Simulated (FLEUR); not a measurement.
**GaGe3: equation of state with LDA**

GaGe3:

```xyz
4
Lattice="0.0000 3.3872 3.3872 3.3872 0.0000 3.3872 3.3872 3.3872 0.0000" Properties=species:S:1:pos:R:3 pbc="T T T"
Ge    3.3872    3.3872    3.3872
Ge    5.0808    5.0808    5.0808
Ge    1.6936    1.6936    1.6936
Ga    0.0000    0.0000    0.0000
```

The cell comes from a database or a generator and needn't be the stable form of this composition.

```json
{
 "Program": "FLEUR MaX-R8.1 (later development tree)",
 "Task": "equation of state",
 "Functional": "LDA",
 "Potentials or basis": "all-electron",
 "Basis": "FLAPW",
 "Kmax": "4.1 1/bohr",
 "k mesh": "7 × 7 × 7",
 "Occupations": "fermi-dirac, width 0.05 eV",
 "Spin": "no spin polarisation"
}
```

The equilibrium volume is 17.82 Å³/atom (rough: see the caveat). The bulk modulus is 78 GPa (rough).

Energy against volume, from the lowest point:
| volume (Å³/atom) | energy (meV/atom) |
| --- | --- |
| 18.264 | 0.00 |
| 18.653 | 6.10 |
| 19.430 | 27.43 |
| 20.208 | 58.75 |
| 20.596 | 77.41 |

Caveat: the minimum lies near or beyond the end of the volumes run.
